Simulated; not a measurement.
**CH3NOSi: one molecule under many settings**

How do the results and run time of CH3NOSi respond when the settings are drawn wide?

The runs use an electronic-structure code, Gaussian basis; the settings change from run to run.

## (1) The molecule

The structure was relaxed beforehand with PBE0-D4 in a triple-zeta def2 set.

7 atoms, charge 0, spin multiplicity 1.

Atoms are counted from 1 here; the program's logs count them from 0.

Bond lengths: N1–C2 1.246 Å, N1–H5 1.015 Å, C2–O3 1.378 Å, C2–Si4 1.806 Å, O3–Si4 1.701 Å, Si4–H6 1.478 Å, Si4–H7 1.478 Å. Angles: C2–N1–H5 110.9°, N1–C2–O3 127.6°, N1–C2–Si4 169.5°, O3–C2–Si4 62.9°, C2–O3–Si4 71.0°, C2–Si4–O3 46.1°, C2–Si4–H6 123.0°, C2–Si4–H7 123.0°, O3–Si4–H6 116.0°, O3–Si4–H7 116.0°, H6–Si4–H7 113.0°.

## (2) wB97X/pcseg-2

Options: high accuracy.

Input file in.yaml:

```yaml
crystal:
  periodic: [false, false, false]
  atoms:
    - {symbol: N, position_ang: [-1.071008, -1.580223, -0.416291]}
    - {symbol: C, position_ang: [-0.312356, -0.650835, -0.079205]}
    - {symbol: O, position_ang: [0.759232, -0.712639, 0.784198]}
    - {symbol: Si, position_ang: [0.600568, 0.880311, 0.209579]}
    - {symbol: H, position_ang: [-1.778540, -1.252154, -1.066549]}
    - {symbol: H, position_ang: [0.185956, 1.890217, 1.205879]}
    - {symbol: H, position_ang: [1.677348, 1.357323, -0.683410]}
basis:
  gaussian: {orbitals: pcseg-2}
hamiltonian: {xc: {name: wB97X}}
accuracy: high
output: {forces: true}
```

Run with:

```sh
$ dft run in.yaml --threads 2 --pin off --events-out ev --progress --plain --max-ram 4352MiB
```

The log of the run:

```text
Functional definition: wB97X
  name "wB97X"
  cite "Chai & Head-Gordon, J. Chem. Phys. 128, 084106 (2008) doi:10.1063/1.2834918"
  cite "Becke, J. Chem. Phys. 107, 8554 (1997) doi:10.1063/1.475007"
  parameter omega = 0.3/bohr
  parameter cx = 0.157706
  parameter cx1 = 0.726479
  parameter cx2 = 1.04760
  parameter cx3 = -5.70635
  parameter cx4 = 13.2794
  parameter css1 = -4.33879
  parameter css2 = 18.2308
  parameter css3 = -31.7430
  parameter css4 = 17.2901
  parameter cos1 = 2.37031
  parameter cos2 = -11.3995
  parameter cos3 = 6.58405
  parameter cos4 = -3.78132
  # The coefficients of nought are those of the uniform gas.
  exchange = spin_sum(e_x_unif_sr(omega)*poly(b97_u_x, 1 - cx, cx1, cx2, cx3, cx4)) + cx*exact_x_sr(omega)
      + exact_x_lr(omega)
  correlation = spin_sum(e_c_pw_same_spin*poly(b97_u_same, 1, css1, css2, css3, css4))
      + integral(e_c_pw_opposite_spin*poly(b97_u_opposite, 1, cos1, cos2, cos3, cos4))
2992 factors; integrals over basis functions are off by at most 4.6e-9 eV
377 factors; integrals over basis functions are off by at most 1.9e-9 eV
mean field evaluation 1: about -12493.7874 eV, gradient 5.7e1 eV
mean field evaluation 2: about -12492.1531 eV, gradient 6.6e1 eV
mean field evaluation 4: about -12499.9438 eV, gradient 3.3e0 eV
mean field evaluation 8: about -12500.1067 eV, gradient 2.6e-1 eV
mean field evaluation 16: about -12500.1070 eV, gradient 9.6e-5 eV
mean field -12500.10704282 eV, -459.3704609467 hartree, gradient 5.4e-8 eV, S^2 0.000000; 0 other end points of the search recorded, 0 dependent functions left out
the calculation of the forces begins
reference -12500.10703932 eV, -459.3704608180 hartree; 19, 19 occupied and 147, 147 virtual orbitals, 2992 factors
Total energy: -12500.10703932 eV, -459.3704608180 hartree
Atom 0 at    -1.071008    -1.580223    -0.416291 Å, force    -0.070246     0.063442    -0.070582 eV/Å
Atom 1 at    -0.312356    -0.650835    -0.079205 Å, force     0.009118     0.144203    -0.033505 eV/Å
Atom 2 at     0.759232    -0.712639     0.784198 Å, force     0.018997     0.117103    -0.019577 eV/Å
Atom 3 at     0.600568     0.880311     0.209579 Å, force     0.052460    -0.204681     0.100176 eV/Å
Atom 4 at    -1.778540    -1.252154    -1.066549 Å, force     0.096974    -0.037268     0.084950 eV/Å
Atom 5 at     0.185956     1.890217     1.205879 Å, force     0.009720    -0.063987    -0.110972 eV/Å
Atom 6 at     1.677348     1.357323    -0.683410 Å, force    -0.117023    -0.018813     0.049510 eV/Å
Dipole moment:     0.041812     0.888025    -0.217243 e Å
```

It took 31 s on 2 threads of Arm Neoverse V2, shared host; peak memory 0.95 GiB.

Largest force 0.234 eV/Å, dipole 4.40 D.

## (3) PBE0/ANO-RCC-VTZP

This run has unrestricted orbitals, atoms shaken by 0.03 Å, a point charge of 1.00 e beside it.

Input file in.yaml:

```yaml
crystal:
  periodic: [false, false, false]
  atoms:
    - {symbol: N, position_ang: [-1.055801, -1.580984, -0.382951]}
    - {symbol: C, position_ang: [-0.281877, -0.649771, -0.073467]}
    - {symbol: O, position_ang: [0.762018, -0.720404, 0.813081]}
    - {symbol: Si, position_ang: [0.576386, 0.846772, 0.246205]}
    - {symbol: H, position_ang: [-1.785142, -1.268293, -1.047744]}
    - {symbol: H, position_ang: [0.223098, 1.920941, 1.196798]}
    - {symbol: H, position_ang: [1.682742, 1.368900, -0.665245]}
basis:
  gaussian: {orbitals: ANO-RCC-VTZP, point_charges: [{charge: 1.00, position_ang: [5.047, -0.716, 0.852]}]}
magnetization: {spin_polarized: true, initial_magnetization: 0}
hamiltonian: {xc: {name: PBE0}}
```

Launched as before.

The log of the run:

```text
Functional definition: PBE0
  name "PBE0"
  cite "Adamo & Barone, J. Chem. Phys. 110, 6158 (1999) doi:10.1063/1.478522"
  cite "Perdew, Burke & Ernzerhof, Phys. Rev. Lett. 77, 3865 (1996) doi:10.1103/PhysRevLett.77.3865"
  parent pbe
  parameter a = 0.25
  parameter kappa = 0.804
  parameter beta = 0.06672455060314922
  exchange = (1 - a)*pbe_x(kappa = kappa, mu = beta*pi^2/3) + a*exact_x
  correlation = pbe_c(beta = beta)
1196 factors; their error is unknown
mean field evaluation 1: about -12505.6425 eV, gradient 4.2e1 eV
mean field evaluation 2: about -12484.8410 eV, gradient 7.9e1 eV
mean field evaluation 4: about -12512.2783 eV, gradient 3.3e0 eV
mean field evaluation 8: about -12512.3250 eV, gradient 1.9e-1 eV
mean field evaluation 16: about -12512.4055 eV, gradient 2.4e-5 eV
mean field -12512.40547306 eV, -459.8224199219 hartree, gradient 2.4e-5 eV, S^2 0.000000; 0 other end points of the search recorded, 0 dependent functions left out
reference -12512.40551298 eV, -459.8224213891 hartree; 19, 19 occupied and 147, 147 virtual orbitals, 1196 factors
Total energy: -12512.40551298 eV, -459.8224213891 hartree
Relativity: scalar
```

It took 7 s on 2 threads of Arm Neoverse V2, shared host; peak memory 0.48 GiB.

⟨S²⟩ 0.000.

## (4) r2SCAN/cc-pVTZ-DK

This run has atoms shaken by 0.15 Å, rVV10 dispersion.

Input file in.yaml:

```yaml
crystal:
  periodic: [false, false, false]
  atoms:
    - {symbol: N, position_ang: [-1.167221, -1.596507, -0.283099]}
    - {symbol: C, position_ang: [-0.524560, -0.689729, -0.118164]}
    - {symbol: O, position_ang: [0.850301, -0.881824, 0.741033]}
    - {symbol: Si, position_ang: [0.273595, 0.982364, 0.320952]}
    - {symbol: H, position_ang: [-1.537232, -1.126742, -0.929861]}
    - {symbol: H, position_ang: [-0.052899, 1.759196, 1.152709]}
    - {symbol: H, position_ang: [1.390734, 1.319063, -0.779592]}
basis:
  gaussian: {orbitals: cc-pVTZ-DK}
hamiltonian: {xc: {name: r2SCAN}, dispersion: rvv10}
```

Launched as before.

The log of the run:

```text
Functional definition: r2SCAN+rVV10
  name "r2SCAN+rVV10"
  cite "Furness, Kaplan, Ning, Perdew & Sun, J. Phys. Chem. Lett. 11, 8208 (2020) doi:10.1021/acs.jpclett.0c02405"
  cite "Furness, Kaplan, Ning, Perdew & Sun, J. Phys. Chem. Lett. 11, 9248 (2020) doi:10.1021/acs.jpclett.0c03077"
  cite "Vydrov & Van Voorhis, J. Chem. Phys. 133, 244103 (2010) doi:10.1063/1.3521275"
  cite "Sabatini, Gorni & de Gironcoli, Phys. Rev. B 87, 041108(R) (2013) doi:10.1103/PhysRevB.87.041108"
  cite "Ning et al., Phys. Rev. B 106, 075422 (2022) doi:10.1103/PhysRevB.106.075422"
  parent "r2scan"
  parameter k0 = 0.174
  parameter k1 = 0.065
  parameter a1 = 4.9479
  exchange = r2scan_x(k0 = k0, k1 = k1, a1 = a1)
  correlation = r2scan_c + rvv10(11.95, 0.0093)
959 factors; their error is unknown
mean field evaluation 1: about -12500.3426 eV, gradient 7.3e1 eV
mean field evaluation 2: about -12334.9674 eV, gradient 2.2e2 eV
mean field evaluation 4: about -12507.9166 eV, gradient 3.8e1 eV
mean field evaluation 8: about -12510.7254 eV, gradient 3.1e-1 eV
mean field evaluation 16: about -12510.6855 eV, gradient 4.0e-4 eV
mean field -12510.68552286 eV, -459.7592129180 hartree, gradient 3.5e-5 eV, S^2 0.000000; 0 other end points of the search recorded, 0 dependent functions left out
reference -12510.68553250 eV, -459.7592132722 hartree; 19, 19 occupied and 147, 147 virtual orbitals, 959 factors
Total energy: -12510.68553250 eV, -459.7592132722 hartree
Relativity: scalar
```

Wall time 5 s (2 threads of Arm Neoverse V2, shared host).

## (5) B3LYP/cc-pVTZ-DK

This run has multiplicity 3, restricted open-shell orbitals, high accuracy.

Input file in.yaml:

```yaml
crystal:
  periodic: [false, false, false]
  atoms:
    - {symbol: N, position_ang: [-1.071008, -1.580223, -0.416291]}
    - {symbol: C, position_ang: [-0.312356, -0.650835, -0.079205]}
    - {symbol: O, position_ang: [0.759232, -0.712639, 0.784198]}
    - {symbol: Si, position_ang: [0.600568, 0.880311, 0.209579]}
    - {symbol: H, position_ang: [-1.778540, -1.252154, -1.066549]}
    - {symbol: H, position_ang: [0.185956, 1.890217, 1.205879]}
    - {symbol: H, position_ang: [1.677348, 1.357323, -0.683410]}
basis:
  gaussian: {orbitals: cc-pVTZ-DK}
magnetization: {spin_polarized: false, initial_magnetization: 2}
hamiltonian: {xc: {name: B3LYP}}
accuracy: high
```

Launched as before.

The log of the run:

```text
Functional definition: B3LYP
  name "B3LYP"
  cite "Stephens, Devlin, Chabalowski & Frisch, J. Phys. Chem. 98, 11623 (1994) doi:10.1021/j100096a001"
  cite "Becke, Phys. Rev. A 38, 3098 (1988) doi:10.1103/PhysRevA.38.3098"
  cite "Lee, Yang & Parr, Phys. Rev. B 37, 785 (1988) doi:10.1103/PhysRevB.37.785"
  cite "Vosko, Wilk & Nusair, Can. J. Phys. 58, 1200 (1980) doi:10.1139/p80-159"
  parameter a0 = 0.2
  parameter ax = 0.72
  parameter ac = 0.81
  exchange = (1 - a0 - ax)*slater_x + ax*b88_x + a0*exact_x
  correlation = (1 - ac)*vwn_rpa_c + ac*lyp_c
2904 factors; integrals over basis functions are off by at most 3.5e-9 eV
mean field evaluation 1: about -12507.9737 eV, gradient 6.1e1 eV
mean field evaluation 2: about -12508.1724 eV, gradient 6.1e1 eV
mean field evaluation 4: about -12514.3814 eV, gradient 2.1e1 eV
mean field evaluation 8: about -12516.6080 eV, gradient 4.4e0 eV
mean field evaluation 16: about -12516.6309 eV, gradient 4.3e0 eV
mean field evaluation 32: about -12516.7080 eV, gradient 1.7e-8 eV
mean field evaluation 64: about -12504.4959 eV, gradient 3.3e1 eV
mean field -12516.70799937 eV, -459.9805348475 hartree, gradient 1.7e-8 eV, S^2 2.000000; 7 other end points of the search recorded, 0 dependent functions left out
reference -12516.70803922 eV, -459.9805363119 hartree; 20, 18 occupied and 146, 148 virtual orbitals, 2904 factors
Total energy: -12516.70803922 eV, -459.9805363119 hartree
Relativity: scalar
```

It took 37 s on 2 threads of Arm Neoverse V2, shared host; peak memory 0.81 GiB.

## (6) BHLYP/x2c-TZVPPall

Set apart from the defaults: multiplicity 3, the search for lower states set to off.

Changes to in.yaml since step 5:

```diff
@@ -11,5 +11,6 @@
 basis:
-  gaussian: {orbitals: cc-pVTZ-DK}
-magnetization: {spin_polarized: false, initial_magnetization: 2}
-hamiltonian: {xc: {name: B3LYP}}
-accuracy: high
+  gaussian: {orbitals: x2c-TZVPPall}
+magnetization: {spin_polarized: true, initial_magnetization: 2}
+hamiltonian: {xc: {name: BHLYP}}
+scf: {lower_state_search: off}
+output: {forces: true}
```

Same command.

The log of the run:

```text
Functional definition: BHLYP
  name "BHLYP"
  cite "Becke, J. Chem. Phys. 98, 1372 (1993) doi:10.1063/1.464304"
  cite "Becke, Phys. Rev. A 38, 3098 (1988) doi:10.1103/PhysRevA.38.3098"
  cite "Lee, Yang & Parr, Phys. Rev. B 37, 785 (1988) doi:10.1103/PhysRevB.37.785"
  parameter a = 0.5
  exchange = (1 - a)*b88_x + a*exact_x
  correlation = lyp_c
these checks for a lower state are left out or cut short: stability, starts, cluster_reference, orbital_swaps, neighbouring_geometries, increment
1065 factors; their error is unknown
mean field evaluation 1: about -12507.3237 eV, gradient 3.7e1 eV
mean field evaluation 2: about -12494.5872 eV, gradient 6.1e1 eV
mean field evaluation 4: about -12513.0587 eV, gradient 7.2e0 eV
mean field evaluation 8: about -12513.2989 eV, gradient 2.8e-1 eV
mean field evaluation 16: about -12513.3741 eV, gradient 3.9e-3 eV
mean field evaluation 32: about -12513.5021 eV, gradient 2.0e-3 eV
mean field -12513.50209666 eV, -459.8627200958 hartree, gradient 2.9e-6 eV, S^2 2.013931; 0 other end points of the search recorded, 0 dependent functions left out
the calculation of the forces begins
reference -12513.50225529 eV, -459.8627259254 hartree; 20, 18 occupied and 157, 159 virtual orbitals, 1065 factors
Total energy: -12513.50225529 eV, -459.8627259254 hartree
Relativity: scalar
Atom 0 at    -1.071008    -1.580223    -0.416291 Å, force     0.527439     2.964326    -0.427487 eV/Å
Atom 1 at    -0.312356    -0.650835    -0.079205 Å, force    -0.961361    -7.719466     1.433591 eV/Å
Atom 2 at     0.759232    -0.712639     0.784198 Å, force    -1.701879     0.514406    -1.493184 eV/Å
Atom 3 at     0.600568     0.880311     0.209579 Å, force     2.189442     6.387035    -0.077492 eV/Å
Atom 4 at    -1.778540    -1.252154    -1.066549 Å, force    -0.224670    -0.748179     0.035405 eV/Å
Atom 5 at     0.185956     1.890217     1.205879 Å, force     0.130437    -0.715485     0.204150 eV/Å
Atom 6 at     1.677348     1.357323    -0.683410 Å, force     0.040593    -0.682637     0.325017 eV/Å
Dipole moment:    -0.393414    -0.206635    -0.251445 e Å
Checks for a lower state left out: stability, starts, cluster_reference, orbital_swaps, neighbouring_geometries, increment
```

Wall time 9 s (2 threads of Arm Neoverse V2, shared host); peak memory 0.42 GiB.

Largest force 7.910 eV/Å, dipole 2.45 D, ⟨S²⟩ 2.014.

(Part 1 of 2 ends here.)
